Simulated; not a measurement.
# C2HGa+ (doublet): correlated methods under varied settings, part 2 of 2

Gaussian basis; the settings change from run to run.

## 9. CCSD on ROHF/cc-pVDZ

in.yaml reads:

```yaml
crystal:
  periodic: [false, false, false]
  atoms:
    - {symbol: C, position_ang: [0.000000, -0.079629, 2.463328]}
    - {symbol: C, position_ang: [0.000000, 0.277658, 1.282178]}
    - {symbol: Ga, position_ang: [0.000000, -0.051396, -0.621976]}
    - {symbol: H, position_ang: [0.000000, 1.195550, -1.607336]}
basis:
  gaussian: {orbitals: cc-pVDZ}
total_charge: 1
magnetization: {spin_polarized: false, initial_magnetization: 1}
correlation: {method: ccsd, electrons: outside_noble_gas}
output: {forces: true}
```

Command:

```console
> dft run in.yaml --threads 1 --pin off --events-out ev --progress --plain --max-ram 2393MiB
```

Standard output:

```text
Functional definition: HF
  name "HF"
  cite "Fock, Z. Phys. 61, 126 (1930) doi:10.1007/BF01340294"
  parent pbe
  exchange = exact_x
  correlation = 0
634 factors; integrals over basis functions are off by at most 8.6e-4 eV
mean field evaluation 1: about -54388.2628 eV, gradient 3.7e1 eV
mean field evaluation 2: about -54388.2712 eV, gradient 3.7e1 eV
mean field evaluation 4: about -54395.2352 eV, gradient 1.4e1 eV
mean field evaluation 8: about -54396.8848 eV, gradient 8.1e-1 eV
mean field evaluation 16: about -54396.9025 eV, gradient 3.7e-6 eV
mean field evaluation 32: about -54396.4697 eV, gradient 6.0e-5 eV
mean field evaluation 64: about -54396.8979 eV, gradient 3.3e-1 eV
mean field evaluation 96: about -54396.4690 eV, gradient 4.6e-4 eV
mean field evaluation 128: about -54387.6636 eV, gradient 8.4e-1 eV
mean field evaluation 160: about -54393.1446 eV, gradient 7.1e-3 eV
mean field evaluation 192: about -54395.8230 eV, gradient 2.0e-2 eV
mean field evaluation 224: about -54388.0728 eV, gradient 1.1e-1 eV
mean field evaluation 256: about -54387.4081 eV, gradient 6.0e-1 eV
mean field -54396.90245962 eV, -1999.0492938461 hartree, gradient 3.7e-6 eV, S^2 0.750000; 10 other end points of the search recorded, 0 dependent functions left out
mean field evaluation 288: about -54396.7824 eV, gradient 3.2e0 eV
mean field evaluation 320: about -54389.0453 eV, gradient 2.0e1 eV
mean field evaluation 352: about -54396.7749 eV, gradient 3.2e0 eV
mean field evaluation 384: about -54397.5003 eV, gradient 2.7e-1 eV
mean field evaluation 416: about -54396.8042 eV, gradient 7.2e-1 eV
mean field evaluation 448: about -54395.7639 eV, gradient 4.8e0 eV
determinant -54396.90245962 eV, -1999.0492938461 hartree, with singles and doubles -54404.89516962 eV, -1999.3430205210 hartree
determinant -54396.46967763 eV, -1999.0333894014 hartree, with singles and doubles -54403.77504156 eV, -1999.3018565740 hartree
determinant -54396.46902497 eV, -1999.0333654166 hartree, with singles and doubles -54403.95617365 eV, -1999.3085130556 hartree
determinant -54396.44101049 eV, -1999.0323359033 hartree, with singles and doubles -54404.54327917 eV, -1999.3300887856 hartree
determinant -54395.82305467 eV, -1999.0096264458 hartree, with singles and doubles -54403.71042554 eV, -1999.2994819792 hartree
determinant -54396.90245962 eV, -1999.0492938461 hartree, with singles and doubles -54404.89964681 eV, -1999.3431850547 hartree
determinant -54396.44101049 eV, -1999.0323359033 hartree, with singles and doubles -54404.86997276 eV, -1999.3420945537 hartree
unrestricted determinant -54397.50324210 eV, -1999.0713721953 hartree, S^2 1.3831
16 core orbitals not correlated: weight in the atoms' cores, before any rotation towards them, 0.998 or more for the frozen orbitals, at most 0.001 for the correlated occupied ones
reference -54396.90245962 eV, -1999.0492938461 hartree; 6, 5 occupied and 38, 39 virtual orbitals, 634 factors
second order -7.28094964 eV of doubles, -0.06316607 eV of singles
cycle   1  -7.99718715 eV  change    4.4e-8 eV  update   2.6e-6
cycle   2  -7.99718658 eV  change    5.7e-7 eV  update   1.7e-6
cycle   3  -7.99718530 eV  change    1.3e-6 eV  update   1.2e-6
cycle   4  -7.99718467 eV  change    6.4e-7 eV  update   4.0e-7
the calculation of the forces begins
Total energy: -54404.89964428 eV, -1999.3431849619 hartree
Atom 0 at     0.000000    -0.079629     2.463328 Å, force     0.000000    -0.498426     2.118513 eV/Å
Atom 1 at     0.000000     0.277658     1.282178 Å, force    -0.000000    -0.653483    -2.820809 eV/Å
Atom 2 at     0.000000    -0.051396    -0.621976 Å, force    -0.000000     2.078712     1.408727 eV/Å
Atom 3 at     0.000000     1.195550    -1.607336 Å, force     0.000000    -0.926803    -0.706431 eV/Å
Dipole moment:    -0.000000    -0.353072    -0.491056 e Å
```

Run time: 12 s. Hardware: 1 thread of Intel Xeon 6975P-C, shared host.

From the report: correlation -7.9972 eV; T1 0.037; largest double amplitude 0.08.

## 10. MP2 on UHF/cc-pVDZ

Changes to in.yaml since step 9:

```diff
@@ -10,4 +10,4 @@
 total_charge: 1
-magnetization: {spin_polarized: false, initial_magnetization: 1}
-correlation: {method: ccsd, electrons: outside_noble_gas}
+magnetization: {spin_polarized: true, initial_magnetization: 1}
+correlation: {method: mp2, electrons: outside_noble_gas}
 output: {forces: true}
```

The command is unchanged.

Standard output:

```text
Functional definition: HF
  name "HF"
  cite "Fock, Z. Phys. 61, 126 (1930) doi:10.1007/BF01340294"
  parent pbe
  exchange = exact_x
  correlation = 0
634 factors; integrals over basis functions are off by at most 8.6e-4 eV
mean field evaluation 1: about -54388.2813 eV, gradient 2.9e1 eV
mean field evaluation 2: about -54388.2897 eV, gradient 2.9e1 eV
mean field evaluation 4: about -54396.2752 eV, gradient 5.0e0 eV
mean field evaluation 8: about -54397.0833 eV, gradient 1.1e0 eV
mean field evaluation 16: about -54397.5032 eV, gradient 2.0e-6 eV
mean field evaluation 32: about -54397.5032 eV, gradient 2.1e-6 eV
mean field evaluation 64: about -54396.5404 eV, gradient 1.7e-2 eV
mean field evaluation 96: about -54396.6911 eV, gradient 1.9e0 eV
mean field evaluation 128: about -54396.5392 eV, gradient 1.7e-1 eV
mean field evaluation 160: about -54395.6131 eV, gradient 5.0e0 eV
mean field evaluation 192: about -54396.9123 eV, gradient 1.4e-1 eV
mean field -54397.50324210 eV, -1999.0713721953 hartree, gradient 2.1e-6 eV, S^2 1.383122; 16 other end points of the search recorded, 0 dependent functions left out
16 core orbitals not correlated: weight in the atoms' cores, before any rotation towards them, 0.998 or more for the frozen orbitals, at most 0.002 for the correlated occupied ones
reference -54397.50324210 eV, -1999.0713721953 hartree; 6, 5 occupied and 38, 39 virtual orbitals, 634 factors
second order -6.03379588 eV of doubles, -0.00000000 eV of singles
the calculation of the forces begins
Total energy: -54403.53703798 eV, -1999.2931101040 hartree
Atom 0 at     0.000000    -0.079629     2.463328 Å, force     0.000000     0.626061    -1.332434 eV/Å
Atom 1 at     0.000000     0.277658     1.282178 Å, force    -0.000000    -1.904153     0.463318 eV/Å
Atom 2 at     0.000000    -0.051396    -0.621976 Å, force    -0.000000     2.417000     1.480251 eV/Å
Atom 3 at     0.000000     1.195550    -1.607336 Å, force    -0.000000    -1.138907    -0.611135 eV/Å
Dipole moment:    -0.000000    -0.415448    -0.389394 e Å
```

It took 5.5 s on 1 thread of Intel Xeon 6975P-C, shared host.

From the report: ⟨S²⟩ of the determinant 1.383 (pure doublet: 0.75). The determinant is far from a pure spin state, so its energy mixes those of several spin states (harmless only where they are near-degenerate, as at dissociation).

## 11. All runs side by side

```csv
level,correlated,functions,energy (eV),time
CCSD on UHF/cc-pVDZ,valence,60,-54405.4000,8 s
MP2 on UHF/cc-pVDZ,outside noble gas,60,-54403.5370,4.9 s
HF/cc-pVDZ,,60,-54397.5034,4.9 s
MP2 on ROHF/cc-pVDZ,outside noble gas,60,-54404.2466,2 s
CISD/cc-pVDZ,outside noble gas,60,-54404.0941,7.5 s
"CASCI(7,5)/STO-3G (lowest root of an average, beside a point charge)",,29,-53765.4597,1.4 s
MP2 on UHF/cc-pVDZ,outside noble gas,60,-54403.5372,7 s
CCSD on ROHF/cc-pVDZ,outside noble gas,60,-54404.8996,12 s
MP2 on UHF/cc-pVDZ,outside noble gas,60,-54403.5370,5.5 s
```

## 12. Summary of results

The summary covers parts 1 to 2.

| quantity | value |
| --- | --- |
| runs | 9 |
| quickest | CASCI(7,5)/STO-3G (lowest root of an average, beside a point charge), 1.4 s |
| slowest | CCSD on ROHF/cc-pVDZ, 12 s |

In words: Total energies in different bases, with other cores or another treatment of relativity can't be set against each other. CCSD on ROHF/cc-pVDZ took 9 times as long as CASCI(7,5)/STO-3G (lowest root of an average, beside a point charge); the jobs differ in more than the method.
